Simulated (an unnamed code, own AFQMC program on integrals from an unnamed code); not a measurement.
# GeNH₃+ (doublet): quantum Monte Carlo beside coupled cluster, cc-pVDZ

How near does AFQMC come to the top of the ladder for GeNH₃+ (doublet)?


The runs, in order: CCSD(T) on UHF; PBE (unrestricted); r2SCAN (unrestricted); PBE0 (unrestricted); B3LYP (unrestricted); CCSDT(Q) on UHF; wB97M-V (unrestricted); B2PLYP (unrestricted); CCSD(T) on UHF; CCSD(T) on ROHF; CCSDT(Q) on ROHF; Phaseless AFQMC, CISD trial on ROHF.

5 further runs of the same task are left out: 5 that didn't finish.

## Step 1: The geometry

The geometry is a PBE0/def2-TZVP stationary point (not a proven minimum) of the parent state, kept for this charge and spin. No spin-orbit coupling is included. The filled d shell of Ge may be among the frozen orbitals whatever the setting's name suggests; the logs give the count.

5 atoms, charge 1, spin multiplicity 2.

Atoms are counted from 1 here; the program's logs count them from 0.

Bond lengths: Ge1–N2 1.894 Å, Ge1–H3 1.537 Å, Ge1–H4 1.537 Å, Ge1–H5 1.537 Å. Angles: N2–Ge1–H3 108.2°, N2–Ge1–H4 108.2°, N2–Ge1–H5 108.2°, H3–Ge1–H4 110.7°, H3–Ge1–H5 110.7°, H4–Ge1–H5 110.7°.

## Step 2: CCSD(T) on UHF

Input file in.yaml:

```yaml
crystal:
  periodic: [false, false, false]
  atoms:
    - {symbol: Ge, position_ang: [-0.279676, -0.002127, 0.000875]}
    - {symbol: N, position_ang: [1.614684, 0.012278, -0.005052]}
    - {symbol: H, position_ang: [-0.771963, 1.453501, 0.003931]}
    - {symbol: H, position_ang: [-0.751362, -0.736741, 1.265415]}
    - {symbol: H, position_ang: [-0.759290, -0.734117, -1.262204]}
basis:
  gaussian: {orbitals: cc-pVDZ}
total_charge: 1
magnetization: {spin_polarized: true, initial_magnetization: 1}
correlation: {method: ccsd_t, electrons: outside_noble_gas, hamiltonian_folder: ham}
```

The run is started by

```
$ dft run in.yaml --threads 1 --pin off --events-out ev --progress --plain --max-ram 16896MiB --backend cuda --devices 0, --max-vram 18GiB
```

The log of the run, cut to the lines that bear on the results:

```text
Functional definition: HF
  name "HF"
  cite "Fock, Z. Phys. 61, 126 (1930) doi:10.1007/BF01340294"
  parent pbe
[...]
591 factors; integrals over basis functions are off by at most 8.8e-4 eV
[...]
mean field -57989.35728648 eV, -2131.0695736799 hartree, gradient 1.8e-6 eV, S^2 1.612909; 38 other end points of the search recorded, 0 dependent functions left out
determinant -57989.35728648 eV, -2131.0695736799 hartree, with singles and doubles -57995.26619811 eV, -2131.2867221772 hartree
determinant -57989.32716698 eV, -2131.0684668089 hartree, with singles and doubles -57995.23724286 eV, -2131.2856580914 hartree
determinant -57989.00575918 eV, -2131.0566552900 hartree, with singles and doubles -57994.91809055 eV, -2131.2739294603 hartree
determinant -57988.93736397 eV, -2131.0541418125 hartree, with singles and doubles -57994.89018392 eV, -2131.2729039105 hartree
determinant -57988.93646885 eV, -2131.0541089174 hartree, with singles and doubles -57994.88901549 eV, -2131.2728609717 hartree
determinant -57988.12366905 eV, -2131.0242390757 hartree, with singles and doubles -57994.80589480 eV, -2131.2698063428 hartree
determinant -57986.92614975 eV, -2130.9802310532 hartree, with singles and doubles -57993.00226316 eV, -2131.2035241022 hartree
determinant -57986.86513459 eV, -2130.9779887873 hartree, with singles and doubles -57993.14805848 eV, -2131.2088819816 hartree
[...]
determinant -57985.90918866 eV, -2130.9428584224 hartree, with singles and doubles -57992.80002677 eV, -2131.1960920521 hartree
determinant -57989.35728648 eV, -2131.0695736799 hartree, with singles and doubles -57995.38383527 eV, -2131.2910452632 hartree
determinant -57989.32716698 eV, -2131.0684668089 hartree, with singles and doubles -57995.37199009 eV, -2131.2906099607 hartree
determinant -57989.00575918 eV, -2131.0566552900 hartree, with singles and doubles -57995.17758273 eV, -2131.2834656220 hartree
determinant -57988.93736397 eV, -2131.0541418125 hartree, with singles and doubles -57995.18738039 eV, -2131.2838256795 hartree
determinant -57988.93646885 eV, -2131.0541089174 hartree, with singles and doubles -57995.18746211 eV, -2131.2838286824 hartree
determinant -57988.12366905 eV, -2131.0242390757 hartree, with singles and doubles -57994.87699796 eV, -2131.2724193356 hartree
[...]
15 core orbitals not correlated: weight in the atoms' cores, before any rotation towards them, 0.996 or more for the frozen orbitals, at most 0.003 for the correlated occupied ones
reference -57988.93646885 eV, -2131.0541089175 hartree; 6, 5 occupied and 35, 36 virtual orbitals, 591 factors
second order -4.35435920 eV of doubles, -0.00000000 eV of singles
cycle   1  -6.25099308 eV  change    1.7e-7 eV  update   2.8e-5
[...]
cycle   8  -6.25101515 eV  change   -2.4e-6 eV  update   8.7e-7
perturbative correction -0.62547726 eV, -0.0229858654 hartree
WARN: the results are in doubt because among natural orbitals the method converges to other amplitudes
Total energy: -57995.81296127 eV, -2131.3068153527 hartree
In doubt: among natural orbitals the method converges to other amplitudes
```

It took 11 s on 1 × NVIDIA H100 80GB HBM3 with 1 thread of AMD EPYC 7R13 (Zen 3), shared host; peak host memory 1.5 GiB.

From the report: ⟨S²⟩ of the determinant 1.766 (pure doublet: 0.75); correlation -6.8765 eV; T1 0.024; largest double amplitude 0.33. The determinant is far from a pure spin state, so its energy mixes those of several spin states (harmless only where they are near-degenerate, as at dissociation). Mind the lines of doubt at the end of the log.

This run also writes the integrals to the folder ham.

## Step 3: PBE (unrestricted)

Changes to in.yaml since step 2:

```diff
@@ -12,2 +12,3 @@
 magnetization: {spin_polarized: true, initial_magnetization: 1}
-correlation: {method: ccsd_t, electrons: outside_noble_gas, hamiltonian_folder: ham}
+hamiltonian: {xc: {name: PBE}}
+output: {orbitals: {seedname: orbitals}}
```

The run is started by

```
$ dft run in.yaml --threads 1 --pin off --events-out ev --progress --plain --max-ram 5632MiB --backend cpu
```

The log of the run, cut to the lines that bear on the results:

```text
Functional definition: PBE
  name "PBE"
  cite "Perdew, Burke & Ernzerhof, Phys. Rev. Lett. 77, 3865 (1996) doi:10.1103/PhysRevLett.77.3865"
  parent pbe
[...]
747 factors; their error is unknown
[...]
mean field -58031.18477103 eV, -2132.6067053855 hartree, gradient 4.0e-6 eV, S^2 1.256706; 8 other end points of the search recorded, 0 dependent functions left out
reference -58031.18479866 eV, -2132.6067064010 hartree; 21, 20 occupied and 35, 36 virtual orbitals, 747 factors
Total energy: -58031.18479866 eV, -2132.6067064010 hartree
```

Run time: 12 s. Hardware: 1 thread of AMD EPYC 7R13 (Zen 3), shared host; peak memory 1.5 GiB.

From the report: ⟨S²⟩ of the determinant 1.257 (pure doublet: 0.75). The determinant is far from a pure spin state, so its energy mixes those of several spin states (harmless only where they are near-degenerate, as at dissociation).

## Step 4: r2SCAN (unrestricted)

Changes to in.yaml since step 3:

```diff
@@ -12,3 +12,2 @@
 magnetization: {spin_polarized: true, initial_magnetization: 1}
-hamiltonian: {xc: {name: PBE}}
-output: {orbitals: {seedname: orbitals}}
+hamiltonian: {xc: {name: r2SCAN}}
```

Same command.

The log of the run, cut to the lines that bear on the results:

```text
Functional definition: r2SCAN
  name "r2SCAN"
  cite "Furness, Kaplan, Ning, Perdew & Sun, J. Phys. Chem. Lett. 11, 8208 (2020) doi:10.1021/acs.jpclett.0c02405"
  cite "Furness, Kaplan, Ning, Perdew & Sun, J. Phys. Chem. Lett. 11, 9248 (2020) doi:10.1021/acs.jpclett.0c03077"
  parent r2scan
[...]
747 factors; their error is unknown
[...]
mean field -58040.51189033 eV, -2132.9494706978 hartree, gradient 2.5e-6 eV, S^2 1.439533; 11 other end points of the search recorded, 0 dependent functions left out
reference -58040.51189956 eV, -2132.9494710369 hartree; 21, 20 occupied and 35, 36 virtual orbitals, 747 factors
Total energy: -58040.51189956 eV, -2132.9494710369 hartree
```

It took 19 s on 1 thread of AMD EPYC 7R13 (Zen 3), shared host; peak memory 1.5 GiB.

From the report: ⟨S²⟩ of the determinant 1.440 (pure doublet: 0.75). The determinant is far from a pure spin state, so its energy mixes those of several spin states (harmless only where they are near-degenerate, as at dissociation).

## Step 5: PBE0 (unrestricted)

Changes to in.yaml since step 4:

```diff
@@ -12,2 +12,3 @@
 magnetization: {spin_polarized: true, initial_magnetization: 1}
-hamiltonian: {xc: {name: r2SCAN}}
+hamiltonian: {xc: {name: PBE0}}
+output: {orbitals: {seedname: orbitals}}
```

Launched as before.

The log of the run, cut to the lines that bear on the results:

```text
Functional definition: PBE0
  name "PBE0"
  cite "Adamo & Barone, J. Chem. Phys. 110, 6158 (1999) doi:10.1063/1.478522"
  cite "Perdew, Burke & Ernzerhof, Phys. Rev. Lett. 77, 3865 (1996) doi:10.1103/PhysRevLett.77.3865"
  parent pbe
[...]
591 factors; integrals over basis functions are off by at most 8.8e-4 eV
[...]
mean field -58032.61211284 eV, -2132.6591592295 hartree, gradient 5.0e-6 eV, S^2 1.425520; 6 other end points of the search recorded, 0 dependent functions left out
reference -58032.61213351 eV, -2132.6591599891 hartree; 21, 20 occupied and 35, 36 virtual orbitals, 591 factors
Total energy: -58032.61213351 eV, -2132.6591599891 hartree
```

Wall time 4.7 s (1 thread of AMD EPYC 7R13 (Zen 3), shared host); peak memory 1.5 GiB.

From the report: ⟨S²⟩ of the determinant 1.426 (pure doublet: 0.75). The determinant is far from a pure spin state, so its energy mixes those of several spin states (harmless only where they are near-degenerate, as at dissociation).

## Step 6: B3LYP (unrestricted)

Changes to in.yaml since step 5:

```diff
@@ -12,3 +12,2 @@
 magnetization: {spin_polarized: true, initial_magnetization: 1}
-hamiltonian: {xc: {name: PBE0}}
-output: {orbitals: {seedname: orbitals}}
+hamiltonian: {xc: {name: B3LYP}}
```

Launched as before.

The log of the run, cut to the lines that bear on the results:

```text
Functional definition: B3LYP
  name "B3LYP"
  cite "Stephens, Devlin, Chabalowski & Frisch, J. Phys. Chem. 98, 11623 (1994) doi:10.1021/j100096a001"
  cite "Becke, Phys. Rev. A 38, 3098 (1988) doi:10.1103/PhysRevA.38.3098"
  cite "Lee, Yang & Parr, Phys. Rev. B 37, 785 (1988) doi:10.1103/PhysRevB.37.785"
  cite "Vosko, Wilk & Nusair, Can. J. Phys. 58, 1200 (1980) doi:10.1139/p80-159"
[...]
591 factors; integrals over basis functions are off by at most 8.8e-4 eV
[...]
mean field -58042.90264394 eV, -2133.0373292723 hartree, gradient 6.4e-6 eV, S^2 1.357554; 6 other end points of the search recorded, 0 dependent functions left out
reference -58042.90283322 eV, -2133.0373362281 hartree; 21, 20 occupied and 35, 36 virtual orbitals, 591 factors
Total energy: -58042.90283322 eV, -2133.0373362281 hartree
```

Run time: 4.7 s. Hardware: 1 thread of AMD EPYC 7R13 (Zen 3), shared host; peak memory 1.5 GiB.

From the report: ⟨S²⟩ of the determinant 1.358 (pure doublet: 0.75). The determinant is far from a pure spin state, so its energy mixes those of several spin states (harmless only where they are near-degenerate, as at dissociation).

## Step 7: CCSDT(Q) on UHF

Changes to in.yaml since step 6:

```diff
@@ -12,2 +12,2 @@
 magnetization: {spin_polarized: true, initial_magnetization: 1}
-hamiltonian: {xc: {name: B3LYP}}
+correlation: {method: ccsdt_q, electrons: outside_noble_gas}
```

The run is started by

```
$ dft run in.yaml --threads 1 --pin off --events-out ev --progress --plain --max-ram 16896MiB --backend cuda --devices 0, --max-vram 18GiB
```

The log of the run, cut to the lines that bear on the results:

```text
Functional definition: HF
  name "HF"
  cite "Fock, Z. Phys. 61, 126 (1930) doi:10.1007/BF01340294"
  parent pbe
[...]
1101 factors; integrals over basis functions are off by at most 1.5e-7 eV
[...]
mean field -57989.35747806 eV, -2131.0695807205 hartree, gradient 2.6e-6 eV, S^2 1.612909; 36 other end points of the search recorded, 0 dependent functions left out
determinant -57989.35747806 eV, -2131.0695807205 hartree, with singles and doubles -57995.26638946 eV, -2131.2867292091 hartree
determinant -57989.32735844 eV, -2131.0684738447 hartree, with singles and doubles -57995.23743459 eV, -2131.2856651374 hartree
determinant -57989.00594789 eV, -2131.0566622250 hartree, with singles and doubles -57994.91827839 eV, -2131.2739363632 hartree
determinant -57988.93755280 eV, -2131.0541487518 hartree, with singles and doubles -57994.89037239 eV, -2131.2729108369 hartree
determinant -57988.93665768 eV, -2131.0541158566 hartree, with singles and doubles -57994.88920488 eV, -2131.2728679314 hartree
[...]
determinant -57988.57160087 eV, -2131.0407002663 hartree, with singles and doubles -57995.00988487 eV, -2131.2773028393 hartree
determinant -57988.12386558 eV, -2131.0242462980 hartree, with singles and doubles -57994.87718101 eV, -2131.2724260624 hartree
15 core orbitals not correlated: weight in the atoms' cores, before any rotation towards them, 0.996 or more for the frozen orbitals, at most 0.003 for the correlated occupied ones
reference -57988.93665768 eV, -2131.0541158567 hartree; 6, 5 occupied and 35, 36 virtual orbitals, 1101 factors
second order -4.35439233 eV of doubles, -0.00000000 eV of singles
cycle   1  -5.21355314 eV  change   -8.6e-1 eV  update   8.5e-2
[...]
cycle   9  -7.32065254 eV  change    1.6e-7 eV  update   4.0e-8
perturbative correction -0.19531414 eV, -0.0071776622 hartree
WARN: in the space of 8 natural orbitals, full CI finds another state of this spin 1.362 eV below this run's state, or below the method's energy where it doesn't find this run's state
WARN: the results are in doubt because among natural orbitals full CI differs from the method by +2.885 eV
Total energy: -57996.45262436 eV, -2131.3303225377 hartree
In doubt: among natural orbitals full CI differs from the method by +2.885 eV
```

It took 37 s on 1 × NVIDIA H100 80GB HBM3 with 1 thread of AMD EPYC 7R13 (Zen 3), shared host; peak host memory 1.5 GiB.

From the report: ⟨S²⟩ of the determinant 1.766 (pure doublet: 0.75); correlation -7.5160 eV; T1 0.021; largest double amplitude 0.69. The determinant is far from a pure spin state, so its energy mixes those of several spin states (harmless only where they are near-degenerate, as at dissociation). Mind the lines of doubt at the end of the log.

## Step 8: wB97M-V (unrestricted)

Changes to in.yaml since step 7:

```diff
@@ -12,2 +12,3 @@
 magnetization: {spin_polarized: true, initial_magnetization: 1}
-correlation: {method: ccsdt_q, electrons: outside_noble_gas}
+hamiltonian: {xc: {name: wB97M-V}}
+output: {orbitals: {seedname: orbitals}}
```

The run is started by

```
$ dft run in.yaml --threads 1 --pin off --events-out ev --progress --plain --max-ram 5632MiB --backend cpu
```

The log of the run, cut to the lines that bear on the results:

```text
Functional definition: wB97M-V
  name "wB97M-V"
  cite "Mardirossian & Head-Gordon, J. Chem. Phys. 144, 214110 (2016) doi:10.1063/1.4952647"
  cite "Becke, J. Chem. Phys. 107, 8554 (1997) doi:10.1063/1.475007"
  cite "Vydrov & Van Voorhis, J. Chem. Phys. 133, 244103 (2010) doi:10.1063/1.3521275"
  # Of w^i u^j: cxij and so on, Table III.
[...]
  gx(w, u) = 1 - cx + cx01*u + cx10*w
  gss(w, u) = css00 + css04*u^4 + css10*w + css20*w^2 + css43*w^4*u^3
  gos(w, u) = cos00 + cos10*w + (cos20 + cos21*u)*w^2 + (cos60 + cos61*u)*w^6
[...]
      + integral(e_c_pw_mod_opposite_spin*gos(b97_w_opposite, b97_u_opposite)) + vv10(b, c)
591 factors; integrals over basis functions are off by at most 8.8e-4 eV
172 factors; integrals over basis functions are off by at most 4.1e-6 eV
[...]
mean field -58037.33637274 eV, -2132.8327725787 hartree, gradient 2.4e-6 eV, S^2 1.188167; 13 other end points of the search recorded, 0 dependent functions left out
reference -58037.33640640 eV, -2132.8327738155 hartree; 21, 20 occupied and 35, 36 virtual orbitals, 591 factors
Total energy: -58037.33640640 eV, -2132.8327738155 hartree
```

Wall time 44 s (1 thread of AMD EPYC 7R13 (Zen 3), shared host); peak memory 1.5 GiB.

From the report: ⟨S²⟩ of the determinant 1.188 (pure doublet: 0.75).

## Step 9: B2PLYP (unrestricted)

Changes to in.yaml since step 8:

```diff
@@ -12,3 +12,3 @@
 magnetization: {spin_polarized: true, initial_magnetization: 1}
-hamiltonian: {xc: {name: wB97M-V}}
-output: {orbitals: {seedname: orbitals}}
+hamiltonian: {xc: {name: B2PLYP}}
+correlation: {electrons: outside_noble_gas}
```

The command is unchanged.

The log of the run, cut to the lines that bear on the results:

```text
Functional definition: B2PLYP
  name "B2PLYP"
  cite "Grimme, J. Chem. Phys. 124, 034108 (2006) doi:10.1063/1.2148954"
  cite "Becke, Phys. Rev. A 38, 3098 (1988) doi:10.1103/PhysRevA.38.3098"
  cite "Lee, Yang & Parr, Phys. Rev. B 37, 785 (1988) doi:10.1103/PhysRevB.37.785"
[...]
591 factors; integrals over basis functions are off by at most 8.8e-4 eV
[...]
mean field -58026.89320816 eV, -2132.4489933589 hartree, gradient 6.0e-6 eV, S^2 1.518381; 9 other end points of the search recorded, 0 dependent functions left out
15 core orbitals not correlated: weight in the atoms' cores, before any rotation towards them, 0.995 or more for the frozen orbitals, at most 0.004 for the correlated occupied ones
reference -58026.89332899 eV, -2132.4489977994 hartree; 6, 5 occupied and 35, 36 virtual orbitals, 591 factors
second order -5.98735151 eV of doubles, -0.00000000 eV of singles
Total energy: -58028.50991390 eV, -2132.5084061990 hartree
```

Wall time 9.5 s (1 thread of AMD EPYC 7R13 (Zen 3), shared host); peak memory 1.5 GiB.

From the report: ⟨S²⟩ of the determinant 1.518 (pure doublet: 0.75). The determinant is far from a pure spin state, so its energy mixes those of several spin states (harmless only where they are near-degenerate, as at dissociation).

## Step 10: CCSD(T) on UHF

Changes to in.yaml since step 9:

```diff
@@ -9,6 +9,5 @@
 basis:
-  gaussian: {orbitals: cc-pVDZ}
+  gaussian: {orbitals: def2-TZVPP}
 total_charge: 1
 magnetization: {spin_polarized: true, initial_magnetization: 1}
-hamiltonian: {xc: {name: B2PLYP}}
-correlation: {electrons: outside_noble_gas}
+correlation: {method: ccsd_t, electrons: outside_noble_gas}
```

The run is started by

```
$ dft run in.yaml --threads 1 --pin off --events-out ev --progress --plain --max-ram 16896MiB --backend cuda --devices 0, --max-vram 18GiB
```

The log of the run, cut to the lines that bear on the results:

```text
Functional definition: HF
  name "HF"
  cite "Fock, Z. Phys. 61, 126 (1930) doi:10.1007/BF01340294"
  parent pbe
[...]
738 factors; integrals over basis functions are off by at most 1.1e-3 eV
[...]
mean field -57990.80948960 eV, -2131.1229411604 hartree, gradient 2.7e-6 eV, S^2 1.627276; 32 other end points of the search recorded, 0 dependent functions left out
determinant -57990.80948960 eV, -2131.1229411604 hartree, with singles and doubles -57997.98776439 eV, -2131.3867378934 hartree
determinant -57990.78070742 eV, -2131.1218834346 hartree, with singles and doubles -57997.95795354 eV, -2131.3856423646 hartree
determinant -57990.46355189 eV, -2131.1102281839 hartree, with singles and doubles -57997.63230066 eV, -2131.3736748421 hartree
determinant -57990.41647235 eV, -2131.1084980427 hartree, with singles and doubles -57997.61800984 eV, -2131.3731496640 hartree
[...]
determinant -57989.96939972 eV, -2131.0920684265 hartree, with singles and doubles -57997.63100171 eV, -2131.3736271068 hartree
determinant -57989.54349209 eV, -2131.0764166099 hartree, with singles and doubles -57997.45079712 eV, -2131.3670047100 hartree
15 core orbitals not correlated: weight in the atoms' cores, before any rotation towards them, 0.996 or more for the frozen orbitals, at most 0.003 for the correlated occupied ones
reference -57990.78070742 eV, -2131.1218834346 hartree; 6, 5 occupied and 100, 101 virtual orbitals, 738 factors
second order -5.61049310 eV of doubles, -0.00000000 eV of singles
cycle   1  -7.13433679 eV  change    1.3e-6 eV  update   7.4e-6
[...]
cycle   5  -7.13429481 eV  change    8.2e-6 eV  update   3.2e-6
perturbative correction -0.41634375 eV, -0.0153003505 hartree
WARN: the results are in doubt because among natural orbitals the method converges to other amplitudes
Total energy: -57998.33134597 eV, -2131.3993642835 hartree
In doubt: among natural orbitals the method converges to other amplitudes
```

It took 52 s on 1 × NVIDIA H100 80GB HBM3 with 1 thread of AMD EPYC 7R13 (Zen 3), shared host; peak host memory 1.5 GiB.

From the report: ⟨S²⟩ of the determinant 1.619 (pure doublet: 0.75); correlation -7.5506 eV; T1 0.036; largest double amplitude 0.18. The determinant is far from a pure spin state, so its energy mixes those of several spin states (harmless only where they are near-degenerate, as at dissociation). Mind the lines of doubt at the end of the log.

(Part 1 of 2 ends here.)
